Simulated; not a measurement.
**C₃H₁₀HfO: a spread of methods and bases**

How do the results and run time of C₃H₁₀HfO respond when the settings are drawn wide?

Computed with an electronic-structure code, Gaussian basis. Level: the settings change from run to run.

### Step 1. The geometry

The structure was relaxed beforehand with PBE0-D4 in a triple-zeta def2 set. Hf takes a core potential in def2 sets; no spin-orbit term is included.

SMILES `[CH3][Hf]([CH3])([CH3])[OH]`, 15 atoms, charge 0, spin multiplicity 1.

Atoms are counted from 1 here; the program's logs count them from 0.

Bond lengths: C1–Hf2 2.225 Å, C1–H6 1.095 Å, C1–H7 1.099 Å, C1–H8 1.098 Å, Hf2–C3 2.225 Å, Hf2–C4 2.225 Å, Hf2–O5 1.912 Å, C3–H9 1.099 Å, C3–H10 1.096 Å, C3–H11 1.098 Å, C4–H12 1.098 Å, C4–H13 1.096 Å, C4–H14 1.099 Å, O5–H15 0.951 Å. Angles: Hf2–C1–H6 114.0°, Hf2–C1–H7 110.0°, Hf2–C1–H8 111.2°, H6–C1–H7 107.2°, H6–C1–H8 107.2°, H7–C1–H8 106.9°, C1–Hf2–C3 107.9°, C1–Hf2–C4 107.8°, C1–Hf2–O5 111.1°, C3–Hf2–C4 107.7°, C3–Hf2–O5 111.1°, C4–Hf2–O5 111.0°, Hf2–C3–H9 110.0°, Hf2–C3–H10 113.8°, Hf2–C3–H11 111.5°, H9–C3–H10 107.2°, H9–C3–H11 106.9°, H10–C3–H11 107.2° and more.

Coordinates:

```xyz
15
charge 0, multiplicity 1
C    -1.88478   -0.69808    0.65009
Hf    0.02492    0.35852    0.21646
C     1.69782   -1.01286    0.73801
C     0.11371    0.73235   -1.97519
O     0.14547    1.99490    1.19726
H    -2.23349   -0.58244    1.68212
H    -1.76901   -1.77486    0.46492
H    -2.69159   -0.34617   -0.00599
H     1.83768   -1.75505   -0.05992
H     2.65807   -0.50456    0.87901
H     1.48814   -1.57044    1.65989
H     1.14857    0.85646   -2.31937
H    -0.44203    1.62079   -2.29500
H    -0.30406   -0.12544   -2.52006
H     0.21059    2.80689    1.68778
```

### Step 2. SPW92/def2-TZVP

Options: atoms shaken by 0.03 Å, a grid of angular degree 11.

in.yaml

```yaml
crystal:
  periodic: [false, false, false]
  atoms:
    - {symbol: C, position_ang: [-1.892299, -0.703259, 0.607188]}
    - {symbol: Hf, position_ang: [-0.067663, 0.367590, 0.191862]}
    - {symbol: C, position_ang: [1.715878, -1.017554, 0.778758]}
    - {symbol: C, position_ang: [0.130024, 0.734070, -1.994961]}
    - {symbol: O, position_ang: [0.160764, 1.980220, 1.161746]}
    - {symbol: H, position_ang: [-2.181957, -0.603390, 1.706686]}
    - {symbol: H, position_ang: [-1.744070, -1.714262, 0.457953]}
    - {symbol: H, position_ang: [-2.719803, -0.400737, 0.007483]}
    - {symbol: H, position_ang: [1.856746, -1.749756, -0.079710]}
    - {symbol: H, position_ang: [2.672600, -0.480922, 0.894018]}
    - {symbol: H, position_ang: [1.537115, -1.517893, 1.617170]}
    - {symbol: H, position_ang: [1.104334, 0.846051, -2.314342]}
    - {symbol: H, position_ang: [-0.454117, 1.627723, -2.254425]}
    - {symbol: H, position_ang: [-0.310892, -0.156743, -2.456957]}
    - {symbol: H, position_ang: [0.186452, 2.870633, 1.682100]}
basis:
  gaussian: {orbitals: def2-TZVP, final_grid: {core_spheres: 5, valence_spheres: 4, degree: 11}}
hamiltonian: {xc: {name: SPW92}}
```

On the command line:

```bash
$ dft run in.yaml --threads 4 --pin off --events-out ev --progress --plain --max-ram 11315MiB
```

The program printed:

```text
Functional definition: SPW92
  name "SPW92"
  cite "Dirac, Proc. Camb. Phil. Soc. 26, 376 (1930) doi:10.1017/S0305004100016108"
  cite "Slater, Phys. Rev. 81, 385 (1951) doi:10.1103/PhysRev.81.385"
  cite "Perdew & Wang, Phys. Rev. B 45, 13244 (1992) doi:10.1103/PhysRevB.45.13244"
  exchange = slater_x
  correlation = pw_c
1476 factors; their error is unknown
mean field evaluation 1: about -6543.7259 eV, gradient 1.3e2 eV
mean field evaluation 2: about -6398.3918 eV, gradient 2.7e2 eV
mean field evaluation 4: about -6579.7183 eV, gradient 3.3e1 eV
mean field evaluation 8: about -6581.7265 eV, gradient 6.1e-1 eV
mean field evaluation 16: about -6581.6963 eV, gradient 1.9e-5 eV
mean field -6581.69625785 eV, -241.8728762420 hartree, gradient 1.9e-5 eV, S^2 0.000000; 0 other end points of the search recorded, 0 dependent functions left out
reference -6581.69628283 eV, -241.8728771602 hartree; 24, 24 occupied and 200, 200 virtual orbitals, 1476 factors
Total energy: -6581.69628283 eV, -241.8728771602 hartree
```

Run time: 2.3 s. Hardware: 4 threads of Arm Neoverse V1, shared host.

### Step 3. revPBE0/x2c-TZVPPall

in.yaml

```yaml
crystal:
  periodic: [false, false, false]
  atoms:
    - {symbol: C, position_ang: [-1.884785, -0.698080, 0.650085]}
    - {symbol: Hf, position_ang: [0.024921, 0.358520, 0.216465]}
    - {symbol: C, position_ang: [1.697818, -1.012856, 0.738011]}
    - {symbol: C, position_ang: [0.113705, 0.732348, -1.975188]}
    - {symbol: O, position_ang: [0.145469, 1.994897, 1.197260]}
    - {symbol: H, position_ang: [-2.233489, -0.582439, 1.682121]}
    - {symbol: H, position_ang: [-1.769009, -1.774865, 0.464920]}
    - {symbol: H, position_ang: [-2.691593, -0.346172, -0.005993]}
    - {symbol: H, position_ang: [1.837682, -1.755052, -0.059916]}
    - {symbol: H, position_ang: [2.658068, -0.504562, 0.879005]}
    - {symbol: H, position_ang: [1.488141, -1.570443, 1.659888]}
    - {symbol: H, position_ang: [1.148573, 0.856463, -2.319370]}
    - {symbol: H, position_ang: [-0.442031, 1.620787, -2.295002]}
    - {symbol: H, position_ang: [-0.304056, -0.125444, -2.520056]}
    - {symbol: H, position_ang: [0.210587, 2.806889, 1.687780]}
basis:
  gaussian: {orbitals: x2c-TZVPPall}
hamiltonian: {xc: {name: revPBE0}}
output: {forces: true}
```

Launched as before.

The program printed:

```text
Functional definition: revPBE0
  name "revPBE0"
  cite "Zhang & Yang, Phys. Rev. Lett. 80, 890 (1998) doi:10.1103/PhysRevLett.80.890"
  cite "Adamo & Barone, J. Chem. Phys. 110, 6158 (1999) doi:10.1063/1.478522"
  cite "Perdew, Burke & Ernzerhof, Phys. Rev. Lett. 77, 3865 (1996) doi:10.1103/PhysRevLett.77.3865"
  parameter a = 0.25
  parameter kappa = 1.245
  parameter beta = 0.06672455060314922
  exchange = (1 - a)*pbe_x(kappa = kappa, mu = beta*pi^2/3) + a*exact_x
  correlation = pbe_c(beta = beta)
2250 factors; their error is unknown
mean field evaluation 1: about -415662.2402 eV, gradient 1.1e2 eV
mean field evaluation 2: about -415627.0557 eV, gradient 1.7e2 eV
mean field evaluation 4: about -415684.5370 eV, gradient 8.6e0 eV
mean field evaluation 8: about -415684.6597 eV, gradient 1.8e-1 eV
mean field evaluation 16: about -415685.1033 eV, gradient 6.1e-3 eV
mean field -415685.10328983 eV, -15276.1457844185 hartree, gradient 5.9e-5 eV, S^2 0.000000; 0 other end points of the search recorded, 0 dependent functions left out
the calculation of the forces begins
reference -415685.10335881 eV, -15276.1457869534 hartree; 54, 54 occupied and 307, 307 virtual orbitals, 2250 factors
Total energy: -415685.10335881 eV, -15276.1457869534 hartree
Relativity: scalar
Atom 0 at    -1.884785    -0.698080     0.650085 Å, force     0.115893     0.068253    -0.026410 eV/Å
Atom 1 at     0.024921     0.358520     0.216465 Å, force     0.004948     0.085543     0.051427 eV/Å
Atom 2 at     1.697818    -1.012856     0.738011 Å, force    -0.102998     0.085568    -0.028649 eV/Å
Atom 3 at     0.113705     0.732348    -1.975188 Å, force    -0.003152    -0.020843     0.134236 eV/Å
Atom 4 at     0.145469     1.994897     1.197260 Å, force    -0.010254    -0.148456    -0.088820 eV/Å
Atom 5 at    -2.233489    -0.582439     1.682121 Å, force    -0.001354    -0.002087    -0.000388 eV/Å
Atom 6 at    -1.769009    -1.774865     0.464920 Å, force    -0.005522     0.004774     0.000233 eV/Å
Atom 7 at    -2.691593    -0.346172    -0.005993 Å, force    -0.000993    -0.001461     0.006658 eV/Å
Atom 8 at     1.837682    -1.755052    -0.059916 Å, force     0.001429     0.000366     0.006188 eV/Å
Atom 9 at     2.658068    -0.504562     0.879005 Å, force     0.002553    -0.001455     0.000389 eV/Å
Atom 10 at     1.488141    -1.570443     1.659888 Å, force     0.005270     0.001801     0.000033 eV/Å
Atom 11 at     1.148573     0.856463    -2.319370 Å, force    -0.004693     0.003583    -0.002454 eV/Å
Atom 12 at    -0.442031     1.620787    -2.295002 Å, force     0.000389    -0.000752    -0.002475 eV/Å
Atom 13 at    -0.304056    -0.125444    -2.520056 Å, force     0.004768     0.006723    -0.000562 eV/Å
Atom 14 at     0.210587     2.806889     1.687780 Å, force    -0.006284    -0.081558    -0.049407 eV/Å
Dipole moment:     0.019093     0.239626     0.145539 e Å
```

Run time: 22 s. Hardware: 4 threads of Arm Neoverse V1, shared host; peak memory 1.9 GiB.

Largest force 0.173 eV/Å, dipole 1.35 D.

### Step 4. BHLYP/def2-TZVP

Options: unrestricted orbitals, D4 dispersion.

in.yaml: that of step 3 with these lines changed.

```diff
@@ -19,4 +19,5 @@
 basis:
-  gaussian: {orbitals: x2c-TZVPPall}
-hamiltonian: {xc: {name: revPBE0}}
+  gaussian: {orbitals: def2-TZVP}
+magnetization: {spin_polarized: true, initial_magnetization: 0}
+hamiltonian: {xc: {name: BHLYP}, dispersion: d4}
 output: {forces: true}
```

The command is unchanged.

The program printed:

```text
Functional definition: BHLYP
  name "BHLYP"
  cite "Becke, J. Chem. Phys. 98, 1372 (1993) doi:10.1063/1.464304"
  cite "Becke, Phys. Rev. A 38, 3098 (1988) doi:10.1103/PhysRevA.38.3098"
  cite "Lee, Yang & Parr, Phys. Rev. B 37, 785 (1988) doi:10.1103/PhysRevB.37.785"
  parameter a = 0.5
  exchange = (1 - a)*b88_x + a*exact_x
  correlation = lyp_c
1733 factors; their error is unknown
mean field evaluation 1: about -6609.5201 eV, gradient 6.4e1 eV
mean field evaluation 2: about -6605.3341 eV, gradient 7.1e1 eV
mean field evaluation 4: about -6625.9706 eV, gradient 2.8e0 eV
mean field evaluation 8: about -6626.0032 eV, gradient 2.5e-2 eV
mean field evaluation 16: about -6626.0361 eV, gradient 1.8e-5 eV
mean field -6626.03608778 eV, -243.5023349372 hartree, gradient 1.8e-5 eV, S^2 0.000000; 0 other end points of the search recorded, 0 dependent functions left out
the calculation of the forces begins
reference -6626.03631077 eV, -243.5023431322 hartree; 24, 24 occupied and 200, 200 virtual orbitals, 1733 factors
Total energy: -6626.37738211 eV, -243.5148772728 hartree
Atom 0 at    -1.884785    -0.698080     0.650085 Å, force    -0.319369    -0.195118     0.052272 eV/Å
Atom 1 at     0.024921     0.358520     0.216465 Å, force     0.002707     0.064443     0.038807 eV/Å
Atom 2 at     1.697818    -1.012856     0.738011 Å, force     0.271123    -0.251084     0.076489 eV/Å
Atom 3 at     0.113705     0.732348    -1.975188 Å, force     0.019017     0.038064    -0.375838 eV/Å
Atom 4 at     0.145469     1.994897     1.197260 Å, force     0.039518     0.478510     0.289571 eV/Å
Atom 5 at    -2.233489    -0.582439     1.682121 Å, force     0.082957    -0.033534    -0.251404 eV/Å
Atom 6 at    -1.769009    -1.774865     0.464920 Å, force    -0.044644     0.253399     0.046735 eV/Å
Atom 7 at    -2.691593    -0.346172    -0.005993 Å, force     0.186140    -0.091453     0.162694 eV/Å
Atom 8 at     1.837682    -1.755052    -0.059916 Å, force    -0.021424     0.167745     0.198345 eV/Å
Atom 9 at     2.658068    -0.504562     0.879005 Å, force    -0.228983    -0.127633    -0.035938 eV/Å
Atom 10 at     1.488141    -1.570443     1.659888 Å, force     0.059309     0.128168    -0.220982 eV/Å
Atom 11 at     1.148573     0.856463    -2.319370 Å, force    -0.251887    -0.028680     0.072247 eV/Å
Atom 12 at    -0.442031     1.620787    -2.295002 Å, force     0.133869    -0.218638     0.072217 eV/Å
Atom 13 at    -0.304056    -0.125444    -2.520056 Å, force     0.104245     0.212138     0.115027 eV/Å
Atom 14 at     0.210587     2.806889     1.687780 Å, force    -0.032579    -0.396326    -0.240243 eV/Å
Dipole moment:     0.020426     0.260377     0.158335 e Å
```

It took 9 s on 4 threads of Arm Neoverse V1, shared host; peak memory 0.82 GiB.

Largest force 0.561 eV/Å, dipole 1.47 D, ⟨S²⟩ 0.000.

### Step 5. SVWN5/def2-TZVPD

Set apart from the defaults: charge +1, multiplicity 2, a grid of angular degree 23.

in.yaml: that of step 4 with these lines changed.

```diff
@@ -19,5 +19,6 @@
 basis:
-  gaussian: {orbitals: def2-TZVP}
-magnetization: {spin_polarized: true, initial_magnetization: 0}
-hamiltonian: {xc: {name: BHLYP}, dispersion: d4}
+  gaussian: {orbitals: def2-TZVPD, final_grid: {core_spheres: 8, valence_spheres: 7, degree: 23}}
+total_charge: 1
+magnetization: {spin_polarized: true, initial_magnetization: 1}
+hamiltonian: {xc: {name: SVWN5}}
 output: {forces: true}
```

The command is unchanged.

The program printed:

```text
Functional definition: SVWN5
  name "SVWN5"
  cite "Dirac, Proc. Camb. Phil. Soc. 26, 376 (1930) doi:10.1017/S0305004100016108"
  cite "Slater, Phys. Rev. 81, 385 (1951) doi:10.1103/PhysRev.81.385"
  cite "Vosko, Wilk & Nusair, Can. J. Phys. 58, 1200 (1980) doi:10.1139/p80-159"
  exchange = slater_x
  correlation = vwn5_c
1583 factors; their error is unknown
mean field evaluation 1: about -6531.6117 eV, gradient 1.0e2 eV
mean field evaluation 2: about -6305.5057 eV, gradient 2.2e2 eV
mean field evaluation 4: about -6567.6111 eV, gradient 3.8e1 eV
mean field evaluation 8: about -6572.6161 eV, gradient 1.4e1 eV
mean field evaluation 16: about -6574.0281 eV, gradient 2.4e-1 eV
mean field evaluation 32: about -6573.9834 eV, gradient 6.8e-2 eV
mean field evaluation 64: about -6573.1698 eV, gradient 2.3e-3 eV
mean field -6573.98534916 eV, -241.5895055743 hartree, gradient 4.8e-5 eV, S^2 0.751677; 6 other end points of the search recorded, 0 dependent functions left out
the calculation of the forces begins
reference -6573.98540242 eV, -241.5895075314 hartree; 24, 23 occupied and 260, 261 virtual orbitals, 1583 factors
Total energy: -6573.98540242 eV, -241.5895075314 hartree
Atom 0 at    -1.884785    -0.698080     0.650085 Å, force    -1.028644    -0.526857     0.245738 eV/Å
Atom 1 at     0.024921     0.358520     0.216465 Å, force    -0.079483     0.980310     0.690311 eV/Å
Atom 2 at     1.697818    -1.012856     0.738011 Å, force     0.393667    -0.022679    -0.273945 eV/Å
Atom 3 at     0.113705     0.732348    -1.975188 Å, force     0.353282    -0.039084    -0.234532 eV/Å
Atom 4 at     0.145469     1.994897     1.197260 Å, force    -0.090420    -2.185924    -1.355369 eV/Å
Atom 5 at    -2.233489    -0.582439     1.682121 Å, force     0.272854     0.332350     0.376490 eV/Å
Atom 6 at    -1.769009    -1.774865     0.464920 Å, force     0.511952    -0.220473    -0.180808 eV/Å
Atom 7 at    -2.691593    -0.346172    -0.005993 Å, force     0.071830     0.416225    -0.358583 eV/Å
Atom 8 at     1.837682    -1.755052    -0.059916 Å, force    -0.165071    -0.056986    -0.398636 eV/Å
Atom 9 at     2.658068    -0.504562     0.879005 Å, force     0.139739     0.368734    -0.009256 eV/Å
Atom 10 at     1.488141    -1.570443     1.659888 Å, force    -0.425778     0.065227     0.358519 eV/Å
Atom 11 at     1.148573     0.856463    -2.319370 Å, force     0.346493     0.006983     0.124029 eV/Å
Atom 12 at    -0.442031     1.620787    -2.295002 Å, force    -0.236743     0.377995     0.299450 eV/Å
Atom 13 at    -0.304056    -0.125444    -2.520056 Å, force    -0.145704    -0.432731     0.155784 eV/Å
Atom 14 at     0.210587     2.806889     1.687780 Å, force     0.082025     0.936909     0.560808 eV/Å
Dipole moment:    -0.157024    -0.145907     0.001147 e Å
```

Run time: 17 s. Hardware: 4 threads of Arm Neoverse V1, shared host; peak memory 1.1 GiB.

Largest force 2.574 eV/Å, ⟨S²⟩ 0.752.

### Step 6. BLYP/def2-mTZVP

Set apart from the defaults: a point charge of 0.50 e beside it, D4 dispersion, high accuracy.

in.yaml: that of step 5 with these lines changed.

```diff
@@ -19,6 +19,5 @@
 basis:
-  gaussian: {orbitals: def2-TZVPD, final_grid: {core_spheres: 8, valence_spheres: 7, degree: 23}}
-total_charge: 1
-magnetization: {spin_polarized: true, initial_magnetization: 1}
-hamiltonian: {xc: {name: SVWN5}}
+  gaussian: {orbitals: def2-mTZVP, point_charges: [{charge: 0.50, position_ang: [6.695, 0.878, 0.088]}]}
+hamiltonian: {xc: {name: BLYP}, dispersion: d4}
+accuracy: high
 output: {forces: true}
```

The command is unchanged.

The program printed:

```text
Functional definition: BLYP
  name "BLYP"
  cite "Becke, Phys. Rev. A 38, 3098 (1988) doi:10.1103/PhysRevA.38.3098"
  cite "Lee, Yang & Parr, Phys. Rev. B 37, 785 (1988) doi:10.1103/PhysRevB.37.785"
  parameter beta = 0.0042
  parameter a = 0.04918
  parameter b = 0.132
  parameter c = 0.2533
  parameter d = 0.349
  exchange = b88_x(beta = beta)
  correlation = lyp_c(a = a, b = b, c = c, d = d)
3128 factors; integrals over basis functions are off by at most 7.0e-8 eV
mean field evaluation 1: about -6589.7236 eV, gradient 1.4e2 eV
mean field evaluation 2: about -6426.8236 eV, gradient 2.8e2 eV
mean field evaluation 4: about -6625.9438 eV, gradient 3.4e1 eV
mean field evaluation 8: about -6628.1638 eV, gradient 9.7e-1 eV
mean field evaluation 16: about -6628.1665 eV, gradient 6.0e-4 eV
mean field -6628.16652244 eV, -243.5806269669 hartree, gradient 6.4e-8 eV, S^2 0.000000; 0 other end points of the search recorded, 0 dependent functions left out
the calculation of the forces begins
reference -6628.16659893 eV, -243.5806297780 hartree; 24, 24 occupied and 123, 123 virtual orbitals, 3128 factors
Total energy: -6628.69321643 eV, -243.5999826143 hartree
Atom 0 at    -1.884785    -0.698080     0.650085 Å, force     0.065812     0.038445    -0.002002 eV/Å
Atom 1 at     0.024921     0.358520     0.216465 Å, force    -0.268007    -0.336367    -0.205504 eV/Å
Atom 2 at     1.697818    -1.012856     0.738011 Å, force     0.075226    -0.057020    -0.006169 eV/Å
Atom 3 at     0.113705     0.732348    -1.975188 Å, force     0.003895     0.000326     0.029290 eV/Å
Atom 4 at     0.145469     1.994897     1.197260 Å, force     0.066956    -0.115916    -0.083268 eV/Å
Atom 5 at    -2.233489    -0.582439     1.682121 Å, force    -0.088966     0.003810     0.166237 eV/Å
Atom 6 at    -1.769009    -1.774865     0.464920 Å, force    -0.012563    -0.204641    -0.023912 eV/Å
Atom 7 at    -2.691593    -0.346172    -0.005993 Å, force    -0.160324     0.041979    -0.097092 eV/Å
Atom 8 at     1.837682    -1.755052    -0.059916 Å, force     0.049008    -0.155148    -0.124167 eV/Å
Atom 9 at     2.658068    -0.504562     0.879005 Å, force     0.221232     0.077965     0.059430 eV/Å
Atom 10 at     1.488141    -1.570443     1.659888 Å, force     0.004094    -0.103531     0.151264 eV/Å
Atom 11 at     1.148573     0.856463    -2.319370 Å, force     0.183795     0.034754    -0.118506 eV/Å
Atom 12 at    -0.442031     1.620787    -2.295002 Å, force    -0.079025     0.143042    -0.088554 eV/Å
Atom 13 at    -0.304056    -0.125444    -2.520056 Å, force    -0.068915    -0.129480    -0.127228 eV/Å
Atom 14 at     0.210587     2.806889     1.687780 Å, force     0.015762     0.772825     0.469591 eV/Å
Dipole moment:    -0.124299     0.240421     0.149438 e Å
```

Run time: 10 s. Hardware: 4 threads of Arm Neoverse V1, shared host.

Largest force 0.904 eV/Å, dipole 1.48 D.

### Step 7. PBE0/def2-TZVPD

Set apart from the defaults: density fitting with def2-universal-jkfit, D4 dispersion.

in.yaml: that of step 6 with these lines changed.

```diff
@@ -19,5 +19,4 @@
 basis:
-  gaussian: {orbitals: def2-mTZVP, point_charges: [{charge: 0.50, position_ang: [6.695, 0.878, 0.088]}]}
-hamiltonian: {xc: {name: BLYP}, dispersion: d4}
-accuracy: high
+  gaussian: {orbitals: def2-TZVPD, fitting: {mean_field: def2-universal-jkfit}}
+hamiltonian: {xc: {name: PBE0}, dispersion: d4}
 output: {forces: true}
```

The command is unchanged.

The program printed:

```text
Functional definition: PBE0
  name "PBE0"
  cite "Adamo & Barone, J. Chem. Phys. 110, 6158 (1999) doi:10.1063/1.478522"
  cite "Perdew, Burke & Ernzerhof, Phys. Rev. Lett. 77, 3865 (1996) doi:10.1103/PhysRevLett.77.3865"
  parent pbe
  parameter a = 0.25
  parameter kappa = 0.804
  parameter beta = 0.06672455060314922
  exchange = (1 - a)*pbe_x(kappa = kappa, mu = beta*pi^2/3) + a*exact_x
  correlation = pbe_c(beta = beta)
709 factors; integrals over basis functions are off by at most 8.8e-1 eV
mean field evaluation 1: about -6602.8485 eV, gradient 1.0e2 eV
mean field evaluation 2: about -6570.5636 eV, gradient 1.6e2 eV
mean field evaluation 4: about -6625.2031 eV, gradient 9.8e0 eV
mean field evaluation 8: about -6625.3917 eV, gradient 1.1e-1 eV
mean field evaluation 16: about -6625.3917 eV, gradient 1.6e-5 eV
mean field -6625.39170711 eV, -243.4786543846 hartree, gradient 1.6e-5 eV, S^2 0.000000; 0 other end points of the search recorded, 0 dependent functions left out
the calculation of the forces begins
reference -6625.39175747 eV, -243.4786562351 hartree; 24, 24 occupied and 260, 260 virtual orbitals, 709 factors
Total energy: -6625.61384310 eV, -243.4868177315 hartree
Atom 0 at    -1.884785    -0.698080     0.650085 Å, force     0.001750     0.003427     0.000220 eV/Å
Atom 1 at     0.024921     0.358520     0.216465 Å, force    -0.004474    -0.029822    -0.016772 eV/Å
Atom 2 at     1.697818    -1.012856     0.738011 Å, force    -0.001346     0.002786     0.001423 eV/Å
Atom 3 at     0.113705     0.732348    -1.975188 Å, force     0.000734     0.001721     0.001582 eV/Å
Atom 4 at     0.145469     1.994897     1.197260 Å, force     0.000424    -0.004480    -0.002835 eV/Å
Atom 5 at    -2.233489    -0.582439     1.682121 Å, force    -0.000456    -0.000321     0.002968 eV/Å
Atom 6 at    -1.769009    -1.774865     0.464920 Å, force     0.001791    -0.001039    -0.001230 eV/Å
Atom 7 at    -2.691593    -0.346172    -0.005993 Å, force    -0.000293     0.001441    -0.001160 eV/Å
Atom 8 at     1.837682    -1.755052    -0.059916 Å, force    -0.001891    -0.000522    -0.002599 eV/Å
Atom 9 at     2.658068    -0.504562     0.879005 Å, force     0.004190     0.002129     0.000073 eV/Å
Atom 10 at     1.488141    -1.570443     1.659888 Å, force    -0.001742    -0.000638     0.002601 eV/Å
Atom 11 at     1.148573     0.856463    -2.319370 Å, force     0.001711    -0.000007     0.000603 eV/Å
Atom 12 at    -0.442031     1.620787    -2.295002 Å, force    -0.002028     0.001969    -0.001234 eV/Å
Atom 13 at    -0.304056    -0.125444    -2.520056 Å, force    -0.000071    -0.000917     0.002040 eV/Å
Atom 14 at     0.210587     2.806889     1.687780 Å, force     0.001700     0.024273     0.014321 eV/Å
Dipole moment:     0.018534     0.231566     0.140611 e Å
```

Run time: 5.5 s. Hardware: 4 threads of Arm Neoverse V1, shared host.

Largest force 0.035 eV/Å, dipole 1.30 D.

(Continued in part 2 of 2.)
